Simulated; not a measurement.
# CH₄Cl₂Ge: one molecule under many settings, part 2 of 2

Gaussian basis; the settings change from run to run. Earlier steps stand in the parts before.

## (7) LC-wPBE/def2-TZVPD

Options: charge +1, multiplicity 2, atoms shaken by 0.03 Å.

in.yaml

```yaml
crystal:
  periodic: [false, false, false]
  atoms:
    - {symbol: C, position_ang: [-0.186388, 1.059930, -0.103996]}
    - {symbol: Ge, position_ang: [0.060598, -0.777215, 0.224227]}
    - {symbol: Cl, position_ang: [2.050579, -1.122734, 0.814748]}
    - {symbol: Cl, position_ang: [-0.308331, -1.845287, -1.622741]}
    - {symbol: H, position_ang: [-1.212084, 1.258526, -0.491420]}
    - {symbol: H, position_ang: [0.056160, 1.600900, 0.766877]}
    - {symbol: H, position_ang: [0.536724, 1.368037, -0.941304]}
    - {symbol: H, position_ang: [-0.905395, -1.408880, 1.266208]}
basis:
  gaussian: {orbitals: def2-TZVPD}
total_charge: 1
magnetization: {spin_polarized: true, initial_magnetization: 1}
hamiltonian: {xc: {name: LC-wPBE}}
output: {forces: true}
```

On the command line:

```bash
$ dft run in.yaml --threads 4 --pin off --events-out ev --progress --plain --max-ram 10444MiB
```

The program printed, cut to the lines that bear on the results:

```text
Functional definition: LC-wPBE
  name "LC-wPBE"
  cite "Vydrov & Scuseria, J. Chem. Phys. 125, 234109 (2006) doi:10.1063/1.2409292"
  cite "Heyd & Scuseria, J. Chem. Phys. 120, 7274 (2004) doi:10.1063/1.1668634"
  cite "Ernzerhof & Perdew, J. Chem. Phys. 109, 3313 (1998) doi:10.1063/1.476928"
  cite "Perdew, Burke & Ernzerhof, Phys. Rev. Lett. 77, 3865 (1996) doi:10.1103/PhysRevLett.77.3865"
  parent pbe
[...]
1311 factors; their error is unknown
508 factors; integrals over basis functions are off by at most 5.1e-5 eV
[...]
mean field -82643.49902458 eV, -3037.0925713777 hartree, gradient 1.3e-6 eV, S^2 0.763284; 6 other end points of the search recorded, 0 dependent functions left out
[...]
reference -82643.49902459 eV, -3037.0925713781 hartree; 38, 37 occupied and 181, 182 virtual orbitals, 1311 factors
Total energy: -82643.49902459 eV, -3037.0925713781 hartree
Atom 0 at    -0.186388     1.059930    -0.103996 Å, force    -0.292365     1.682161    -3.652422 eV/Å
Atom 1 at     0.060598    -0.777215     0.224227 Å, force     0.962272    -1.616751     0.572890 eV/Å
Atom 2 at     2.050579    -1.122734     0.814748 Å, force    -0.528880     0.009768    -0.203490 eV/Å
Atom 3 at    -0.308331    -1.845287    -1.622741 Å, force    -0.030620     0.265026     0.427528 eV/Å
Atom 4 at    -1.212084     1.258526    -0.491420 Å, force     0.617240    -0.227689     0.570670 eV/Å
Atom 5 at     0.056160     1.600900     0.766877 Å, force     0.173077     0.471563     1.345269 eV/Å
Atom 6 at     0.536724     1.368037    -0.941304 Å, force    -0.889434    -0.632786     1.260451 eV/Å
Atom 7 at    -0.905395    -1.408880     1.266208 Å, force    -0.011290     0.048708    -0.320896 eV/Å
Dipole moment:    -0.558976     0.394261    -0.109385 e Å
```

Run time: 12 s. Hardware: 4 threads of AMD EPYC 9R45, shared host; peak memory 1.1 GiB.

Largest force 4.032 eV/Å, ⟨S²⟩ 0.763.

## (8) B3LYP/def2-SVPD

Set apart from the defaults: atoms shaken by 0.15 Å, D4 dispersion.

in.yaml

```yaml
crystal:
  periodic: [false, false, false]
  atoms:
    - {symbol: C, position_ang: [-0.301851, 1.026147, -0.203130]}
    - {symbol: Ge, position_ang: [0.171523, -1.017548, 0.159574]}
    - {symbol: Cl, position_ang: [1.902772, -0.911782, 0.811229]}
    - {symbol: Cl, position_ang: [-0.548533, -1.824946, -1.880260]}
    - {symbol: H, position_ang: [-1.357054, 1.358681, -0.561995]}
    - {symbol: H, position_ang: [0.160264, 1.512413, 0.760192]}
    - {symbol: H, position_ang: [0.519482, 1.529619, -1.129474]}
    - {symbol: H, position_ang: [-0.839701, -1.485040, 1.397446]}
basis:
  gaussian: {orbitals: def2-SVPD}
hamiltonian: {xc: {name: B3LYP}, dispersion: d4}
```

Launched as before.

The program printed, cut to the lines that bear on the results:

```text
Functional definition: B3LYP
  name "B3LYP"
  cite "Stephens, Devlin, Chabalowski & Frisch, J. Phys. Chem. 98, 11623 (1994) doi:10.1021/j100096a001"
  cite "Becke, Phys. Rev. A 38, 3098 (1988) doi:10.1103/PhysRevA.38.3098"
  cite "Lee, Yang & Parr, Phys. Rev. B 37, 785 (1988) doi:10.1103/PhysRevB.37.785"
  cite "Vosko, Wilk & Nusair, Can. J. Phys. 58, 1200 (1980) doi:10.1139/p80-159"
[...]
1411 factors; their error is unknown
[...]
mean field -82652.18790336 eV, -3037.4118817834 hartree, gradient 2.5e-5 eV, S^2 0.000000; 0 other end points of the search recorded, 0 dependent functions left out
reference -82652.18818838 eV, -3037.4118922576 hartree; 38, 38 occupied and 106, 106 virtual orbitals, 1411 factors
Total energy: -82652.52779824 eV, -3037.4243726897 hartree
```

Wall time 0.75 s (4 threads of AMD EPYC 9R45, shared host).

## (9) SVWN5/def2-TZVP

This run has multiplicity 3, restricted open-shell orbitals, finite nuclei.

in.yaml

```yaml
crystal:
  periodic: [false, false, false]
  atoms:
    - {symbol: C, position_ang: [-0.188021, 1.060847, -0.135453]}
    - {symbol: Ge, position_ang: [0.041680, -0.824428, 0.211908]}
    - {symbol: Cl, position_ang: [2.077168, -1.177836, 0.802928]}
    - {symbol: Cl, position_ang: [-0.295536, -1.911201, -1.610916]}
    - {symbol: H, position_ang: [-1.208923, 1.249773, -0.469003]}
    - {symbol: H, position_ang: [0.011654, 1.627801, 0.774414]}
    - {symbol: H, position_ang: [0.510227, 1.366923, -0.913991]}
    - {symbol: H, position_ang: [-0.856252, -1.449078, 1.284313]}
basis:
  gaussian: {orbitals: def2-TZVP, nuclear_model: gaussian}
magnetization: {spin_polarized: false, initial_magnetization: 2}
hamiltonian: {xc: {name: SVWN5}}
output: {forces: true}
```

Launched as before.

The program printed, cut to the lines that bear on the results:

```text
Functional definition: SVWN5
  name "SVWN5"
  cite "Dirac, Proc. Camb. Phil. Soc. 26, 376 (1930) doi:10.1017/S0305004100016108"
  cite "Slater, Phys. Rev. 81, 385 (1951) doi:10.1103/PhysRev.81.385"
  cite "Vosko, Wilk & Nusair, Can. J. Phys. 58, 1200 (1980) doi:10.1139/p80-159"
[...]
1226 factors; their error is unknown
[...]
mean field -82486.77907649 eV, -3031.3332195139 hartree, gradient 8.7e-6 eV, S^2 2.000000; 12 other end points of the search recorded, 0 dependent functions left out
[...]
reference -82486.77911346 eV, -3031.3332208725 hartree; 39, 37 occupied and 138, 140 virtual orbitals, 1226 factors
Total energy: -82486.77911346 eV, -3031.3332208725 hartree
Atom 0 at    -0.188021     1.060847    -0.135453 Å, force    -0.731810     1.629169     0.223171 eV/Å
Atom 1 at     0.041680    -0.824428     0.211908 Å, force     0.464587    -0.070174    -0.436113 eV/Å
Atom 2 at     2.077168    -1.177836     0.802928 Å, force     2.928423    -0.060919     1.461830 eV/Å
Atom 3 at    -0.295536    -1.911201    -1.610916 Å, force    -1.198840    -1.335988    -2.735889 eV/Å
Atom 4 at    -1.208923     1.249773    -0.469003 Å, force    -0.335568     0.004408    -0.068069 eV/Å
Atom 5 at     0.011654     1.627801     0.774414 Å, force     0.042957     0.121768     0.317454 eV/Å
Atom 6 at     0.510227     1.366923    -0.913991 Å, force     0.291956    -0.257269    -0.208217 eV/Å
Atom 7 at    -0.856252    -1.449078     1.284313 Å, force    -1.461705    -0.030995     1.445834 eV/Å
Dipole moment:    -0.224510     0.488153     0.072326 e Å
```

Wall time 3.7 s (4 threads of AMD EPYC 9R45, shared host).

Largest force 3.274 eV/Å, dipole 2.60 D.

## (10) SPW92/cc-pVTZ

This run has unrestricted orbitals.

Edit in.yaml of step 9 so:

```diff
@@ -12,5 +12,5 @@
 basis:
-  gaussian: {orbitals: def2-TZVP, nuclear_model: gaussian}
-magnetization: {spin_polarized: false, initial_magnetization: 2}
-hamiltonian: {xc: {name: SVWN5}}
+  gaussian: {orbitals: cc-pVTZ}
+magnetization: {spin_polarized: true, initial_magnetization: 0}
+hamiltonian: {xc: {name: SPW92}}
 output: {forces: true}
```

Launched as before.

The program printed, cut to the lines that bear on the results:

```text
Functional definition: SPW92
  name "SPW92"
  cite "Dirac, Proc. Camb. Phil. Soc. 26, 376 (1930) doi:10.1017/S0305004100016108"
  cite "Slater, Phys. Rev. 81, 385 (1951) doi:10.1103/PhysRev.81.385"
  cite "Perdew & Wang, Phys. Rev. B 45, 13244 (1992) doi:10.1103/PhysRevB.45.13244"
[...]
1307 factors; their error is unknown
[...]
mean field -82493.61673785 eV, -3031.5844989341 hartree, gradient 3.9e-5 eV, S^2 0.000000; 0 other end points of the search recorded, 0 dependent functions left out
[...]
reference -82493.61677385 eV, -3031.5845002572 hartree; 38, 38 occupied and 159, 159 virtual orbitals, 1307 factors
Total energy: -82493.61677385 eV, -3031.5845002572 hartree
Atom 0 at    -0.188021     1.060847    -0.135453 Å, force     0.069118    -0.476043     0.076379 eV/Å
Atom 1 at     0.041680    -0.824428     0.211908 Å, force     0.042033     0.252104    -0.118324 eV/Å
Atom 2 at     2.077168    -1.177836     0.802928 Å, force    -0.102639     0.019312    -0.038832 eV/Å
Atom 3 at    -0.295536    -1.911201    -1.610916 Å, force     0.025297     0.058657     0.091303 eV/Å
Atom 4 at    -1.208923     1.249773    -0.469003 Å, force    -0.274031     0.015315    -0.087950 eV/Å
Atom 5 at     0.011654     1.627801     0.774414 Å, force     0.062621     0.119534     0.254947 eV/Å
Atom 6 at     0.510227     1.366923    -0.913991 Å, force     0.197507     0.053676    -0.210068 eV/Å
Atom 7 at    -0.856252    -1.449078     1.284313 Å, force    -0.019906    -0.042554     0.032545 eV/Å
Dipole moment:    -0.310858     0.438320     0.172410 e Å
```

Run time: 0.75 s. Hardware: 4 threads of AMD EPYC 9R45, shared host.

Largest force 0.487 eV/Å, dipole 2.71 D, ⟨S²⟩ 0.000.

## (11) All runs side by side

```
                level  charge  multiplicity               geometry  functions  energy (eV)    time
    BHLYP/aug-cc-pVTZ       0             3                relaxed        297   -82663.256    76 s
      B97M-V/def2-SVP       0             1  relaxed, point charge        102   -82636.168  0.85 s
        r2SCANh/6-31G       1             2                 shaken         72   -82642.184     3 s
    revPBE/def2-TZVPP       0             1                relaxed        219   -82660.423   0.9 s
CAM-B3LYP/aug-pcseg-2       0             1                relaxed        297   -82674.963   4.1 s
   LC-wPBE/def2-TZVPD       1             2                 shaken        219   -82643.499    12 s
      B3LYP/def2-SVPD       0             1                 shaken        144   -82652.528  0.75 s
      SVWN5/def2-TZVP       0             3                relaxed        177   -82486.779   3.7 s
        SPW92/cc-pVTZ       0             1                relaxed        197   -82493.617  0.75 s
```

## (12) Summary of results

What follows sums up all 2 parts.

```
                                         quantity                    value
                                             runs                        9
                                         quickest  B3LYP/def2-SVPD, 0.75 s
                                          slowest  BHLYP/aug-cc-pVTZ, 76 s
spread of total energies, same state and geometry                 181.3 eV
                  dipole, same state and geometry           2.61 to 2.77 D
```

What this shows: Run time spans a factor of 101, from B3LYP/def2-SVPD to BHLYP/aug-cc-pVTZ. The jobs differ in tasks and options as well as level. The totals spread over 181 eV; they can't be compared across methods or bases. At the PBE0-D4/def2-TZVP geometry and in the same state, the sound runs without point charges leave forces up to 0.55 eV/Å (revPBE/def2-TZVPP). At that geometry and state the dipole changes by 6 % between the lowest and highest value.
